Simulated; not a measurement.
# HfO2: response to strain, part 2 of 2

Aim: deform HfO2 (equal xy, yz and zx engineering shear strains of -1 %) and compute stress, forces and field gradients with LAPW, PAW and all-electron datasets made for the crystal.

DFT LDA; a database cell (COD). «Crystal datasets» are all-electron PAW datasets made for this crystal. The steps go on from the part before.

### 5 Datasets made for this crystal

Contents of input.yaml:

```yaml
crystal:
  lattice:
    - [-0.025575, 2.5447125, 2.5447125]
    - [2.5447125, -0.025575, 2.5447125]
    - [2.5447125, 2.5447125, -0.025575]
  atoms:
    - { symbol: Hf, position: [0.0, 0.0, 0.0] }
    - { symbol: O, position: [0.25, 0.25, 0.25] }
    - { symbol: O, position: [0.75, 0.75, 0.75] }
kpoints:
  mp_grid: { grid: [9, 9, 9] }
scf:
  occupations: { method: fermi_dirac, width: 0.01 }
hamiltonian:
  xc: lda
  pseudopotentials: { kind: all_electron, datasets: crystal }
output:
  forces: true
  stress: true
  eigenvalues: true
  efg: { contact_densities: true }
```

Run with:

```
> dft run input.yaml --threads 1 --pin off --max-ram 6144MiB --backend cpu --events-out ev --progress --plain --runs-dir out
```

Output:

```text
hamiltonian.pseudopotentials.datasets: crystal makes datasets for this crystal and solves the spheres of its atoms anew in each pass: cutoff 460.0 eV, the density's 1840.0 eV; for an error of 0.50 meV an atom under PBE, 1.5 meV for the cell; an energy difference from a run of another recipe may be off by several times the error for the cell, under r2SCAN by more, where some 0.1 meV an atom stays at smaller errors; O in spheres of 0.921 Å, 6 of its electrons in bands; Hf in spheres of 1.265 Å, 26 of its electrons in bands
Hf: output.efg is read without spin–orbit coupling, which moves field gradients at and beside such atoms by some per cent and up to a factor of two; PAW files take it under magnetization.noncollinear and magnetization.spin_orbit
Engine: dft
Pseudopotentials: kind: all_electron
Pseudopotential: Hf, paw, valence charge 26, recommended cutoff 460 eV (normal), Koelling and Harmon's equation, gaussian nucleus
Pseudopotential: O, paw, valence charge 6, recommended cutoff 460 eV (normal), Koelling and Harmon's equation, gaussian nucleus
Functional definition: SPW92
  exchange = slater_x
  correlation = pw_c
Crystal: 3 atoms, lattice volume = 33.454 Å³
Basis set: ecut = 460 eV, 737 PW (Γ)
Bands: 23, of which v1, the nominal top of the filled ones, is band 19 counted from 1 (18 counted from 0)
Symmetry: 12 space group operations
Space group: R-3m (ITA 166), of the structure as read, at distance tolerance 3.2e-5 Å
k-points: 85 of 729
Non-local potential: Hf, projectors of the file, l = 0: 2, l = 1: 2, l = 2: 1, l = 3: 2
Non-local potential: O, projectors of the file, l = 0: 1, l = 1: 2
PAW form: soft (Blöchl's): semilocal exchange-correlation on the pseudo side does not see the compensation charge
PAW one-centre angular grid: Hf, 590 points (default); XC on its mesh's 1797 points in the sphere
PAW one-centre angular grid: O, 110 points (default); XC on its mesh's 1917 points in the sphere
Initial density: superposition of atomic densities (neutral atoms: chi_scale 0, normalization atom)
Initial wavefunctions: pseudopotential atomic-orbital guess
Functional: x = slater, c = lda
iter 1 solved again at ethr=3.53e-2 eV; its pass at ethr=1.00e-1 eV (dr2=1.34e1 eV) is discarded
SCF iter   1: F=—  HF=-414087.727661 eV  |F-HF|=—  |Δ(HF+E_count)|=         —  Δρ=1.94e-1  dr2=1.32e1  ethr=3.53e-2  ⟨swp⟩=2.0  Hψ=9348  notcnv=0
preconditioner: auto → none  [insulator: Δε(μ)=6.717 eV  Ē_g=18.382 eV  σ=0.010 eV  W_gap=1.00  n_scr=14 (ndim 8)  ℏωp=38.5 eV  f_vac=0.000  D(μ)=0.00/eV (n_scr^D=0)  ε∞_Penn≈5.4]
SCF iter   2: F=—  HF=-414085.337971 eV  |F-HF|=—  |Δ(HF+E_count)|=    2.39e0  Δρ=1.59e-1  dr2=5.65e0  ethr=3.49e-2  ⟨swp⟩=4.1  Hψ=5290  notcnv=0
iter 3 solved again at ethr=5.53e-4 eV; its pass at ethr=1.49e-2 eV (dr2=2.10e-1 eV) is discarded
SCF iter   3: F=—  HF=-414083.976222 eV  |F-HF|=—  |Δ(HF+E_count)|=    1.36e0  Δρ=2.59e-2  dr2=2.11e-1  ethr=5.53e-4  ⟨swp⟩=2.2  Hψ=8927  notcnv=0  defer=1
SCF iter   4: F=—  HF=-414083.933048 eV  |F-HF|=—  |Δ(HF+E_count)|=   4.32e-2  Δρ=1.09e-2  dr2=4.21e-2  ethr=5.53e-4  ⟨swp⟩=3.5  Hψ=5007  notcnv=0  defer=3
SCF iter   5: F=—  HF=-414083.916168 eV  |F-HF|=—  |Δ(HF+E_count)|=   1.69e-2  Δρ=3.89e-3  dr2=7.09e-3  ethr=1.11e-4  ⟨swp⟩=3.3  Hψ=5565  notcnv=0  defer=5
SCF iter   6: F=—  HF=-414083.915961 eV  |F-HF|=—  |Δ(HF+E_count)|=   2.07e-4  Δρ=2.58e-3  dr2=3.13e-3  ethr=1.87e-5  ⟨swp⟩=4.1  Hψ=5335  notcnv=0
SCF iter   7: F=—  HF=-414083.915126 eV  |F-HF|=—  |Δ(HF+E_count)|=   8.35e-4  Δρ=7.48e-4  dr2=2.73e-4  ethr=8.23e-6  ⟨swp⟩=3.7  Hψ=5626  notcnv=0  defer=4
SCF iter   8: F=—  HF=-414083.915043 eV  |F-HF|=—  |Δ(HF+E_count)|=   8.30e-5  Δρ=6.33e-5  dr2=1.59e-6  ethr=7.18e-7  ⟨swp⟩=3.1  Hψ=4127  notcnv=0  defer=4
SCF iter   9: F=—  HF=-414083.915046 eV  |F-HF|=—  |Δ(HF+E_count)|=   3.04e-6  Δρ=2.57e-5  dr2=2.44e-7  ethr=4.17e-9  ⟨swp⟩=4.1  Hψ=4903  notcnv=0  defer=1
SCF iter  10: F=-414083.915046 eV  HF=-414083.915046 eV  |F-HF|=4.10e-8  |Δ(HF+E_count)|=   6.03e-8  Δρ=8.54e-6  dr2=3.17e-8  ethr=6.42e-10  ⟨swp⟩=3.0  Hψ=3717  notcnv=0  defer=1
SCF 1 converged in 10 iterations: F = -414083.915046 eV  dr2 = 3.17e-8
  Residual-converged pass: ⟨swp⟩=3.9  Hψ=4654  notcnv=0  max |occ|·‖R‖ = 6.4e-6 eV (tolerance 6.5e-6 eV)  dr2=3.05e-8  dr2_onsite=4.08e-8  max |Δocc| = 0.0e0
SCF converged after 10 iterations
Free energy (F): -414083.915046 eV
Harris-Foulkes:  -414083.915046 eV  (|F-HF|=4.10e-8)
Internal energy: -414083.915046 eV  (E = F + TS)
E sigma→0 (E₀):  -414083.915046 eV
Past the cutoff: the bands carry plane waves up to 1.75 times it, of which those up to 1.5 times it add -0.000179 eV an atom, each by itself; the spheres take 0.000113 eV an atom off the energy for waves past 1.75 times it
By the cutoff:   a pressure is off by up to 0.006 GPa (1.2 times the spheres' own share and the shells' term, over an atom's volume, and 0.004 GPa: a bound that held against runs at twice the plane waves)
Past the cutoffs: a stress includes 0.0010 GPa for waves and charges beyond them, in addition to the slope of what the spheres take
In the spheres:  the bands' charges fall short by 5.7e-7 e at most (sound up to 1e-3)
Fermi energy:    17.131893 eV
--- Per-component energies (eV) ---
  The terms above E_closure are by the made datasets' own strengths, without shells solved beside the bands.
--- Forces (eV/Å), atoms counted from 1 ---
  atom   1  Hf    -0.00000000     0.00000000    -0.00000000
  atom   2  O      0.05490074     0.05490074     0.05490074
  atom   3  O     -0.05490074    -0.05490074    -0.05490074
  max |Σ_I F_I| component: 1.39e-17 eV/Å
--- Stress (GPa, compression-positive) ---
      -16.387959       0.793419       0.793419
        0.793419     -16.387959       0.793419
        0.793419       0.793419     -16.387959
  P = ⅓ Tr σ = -16.3880 GPa (-163.880 kbar)
--- PAW observables at the nuclei: V_zz in 10²¹ V/m², potentials from the cell's mean, atoms counted from 1 ---
  atom   1  Hf V_zz =    -4.283123   η = 0.0000   by run symmetry: allowed
            electrostatic potential = -14174.142311 V   contact ρ = 7496501.633128 e/Å³
  atom   2  O  V_zz =    -0.148037   η = 0.0000   by run symmetry: allowed
            electrostatic potential = -628.721902 V   contact ρ = 2124.734210 e/Å³
  atom   3  O  V_zz =    -0.148037   η = 0.0000   by run symmetry: allowed
            electrostatic potential = -628.721902 V   contact ρ = 2124.734210 e/Å³
--- Band table (eV; the first three rows and the last of 85) ---
  k-point 0: bands = ["-45.7087", "-14.2524", "-14.2524", "-14.2463", "-2.9942", "-0.1448", "4.3054", "4.3060", "4.3060", "4.3634", "4.3689", "4.3689", "4.5793", "10.0732", "10.0732", "10.1026", "14.7515", "14.7681", "14.7681", "18.9994"]
  k-point 1: bands = ["-45.7073", "-14.3003", "-14.2575", "-14.2526", "-2.8371", "-0.2557", "4.3077", "4.3084", "4.3088", "4.3597", "4.3648", "4.3688", "4.5424", "10.1911", "10.2171", "10.4103", "14.3899", "14.5282", "14.5343", "19.2257"]
  k-point 2: bands = ["-45.7038", "-14.4200", "-14.2702", "-14.2667", "-2.4407", "-0.5075", "4.3130", "4.3135", "4.3176", "4.3511", "4.3555", "4.3688", "4.4702", "10.4943", "10.5196", "11.2216", "13.5962", "14.0678", "14.0789", "19.6096"]
  k-point 84: bands = ["-45.6950", "-14.6417", "-14.3371", "-14.3076", "-1.6612", "-0.7923", "4.3174", "4.3175", "4.3404", "4.3486", "4.3491", "4.3610", "4.3819", "10.8458", "11.2758", "11.8205", "13.1422", "13.3580", "13.8460", "19.6922"]
```

It took 24 s on 1 thread of Arm Neoverse V2, shared host; peak memory 0.68 GiB.

This run gives: pressure -16.39 GPa; gap on the k mesh 3.61 eV (an odd mesh misses the zone boundary); largest force 0.095 eV/Å; Vzz Hf1 -4.28 (η = 0.00), O2 -0.15 (η = 0.00) (10²¹ V/m²).

### 6 Side by side

Stress (GPa, compression positive):

| method | xx | yy | zz | yz | xz | xy |
| --- | --- | --- | --- | --- | --- | --- |
| LAPW | -16.39 | -16.39 | -16.39 | 0.79 | 0.79 | 0.79 |
| PAW | -16.47 | -16.47 | -16.47 | 0.79 | 0.79 | 0.79 |
| crystal datasets | -16.39 | -16.39 | -16.39 | 0.79 | 0.79 | 0.79 |

Forces (eV/Å):

| atom | LAPW x | LAPW y | LAPW z | PAW x | PAW y | PAW z | crystal datasets x | crystal datasets y | crystal datasets z |
| --- | --- | --- | --- | --- | --- | --- | --- | --- | --- |
| Hf1 | 0.000 | 0.000 | 0.000 | 0.000 | 0.000 | 0.000 | 0.000 | 0.000 | 0.000 |
| O2 | 0.055 | 0.055 | 0.055 | 0.054 | 0.054 | 0.054 | 0.055 | 0.055 | 0.055 |
| O3 | -0.055 | -0.055 | -0.055 | -0.054 | -0.054 | -0.054 | -0.055 | -0.055 | -0.055 |

```
          method  pressure (GPa)  gap on the k mesh (eV)  largest force (eV/Å)  Vzz Hf1 (10²¹ V/m²)  Vzz O2 (10²¹ V/m²)  SCF cycles, all passes
            LAPW          -16.39                    3.61                 0.095                    –                   –                       9
             PAW          -16.47                    3.62                 0.094                -4.31               -0.15                       7
crystal datasets          -16.39                    3.61                 0.095                -4.28               -0.15                      10
```

### 7 Outcome

What follows sums up all 2 parts.

```
                                 quantity                                                 value
                                 pressure  LAPW -16.39, PAW -16.47, crystal datasets -16.39 GPa
largest shear or deviatoric stress (LAPW)                                              0.79 GPa
```

What this shows: The largest part of the stress beyond the pressure is 0.79 GPa in size; the atoms are carried along and not relaxed. No run of the undeformed cell stands beside it, so the pressure holds what the given cell had before the change. PAW: stress within 0.08 GPa of LAPW, forces within 1 meV/Å. Crystal datasets: stress within 0.01 GPa of LAPW, forces within 1 meV/Å. Spin-orbit coupling is left out, though the cell holds Hf; in elements this heavy it can shift bands and gaps by tenths of an eV.

The gaps are Kohn-Sham values of a semilocal functional, not quasiparticle or optical gaps. Such gaps usually fall short of the measured ones.
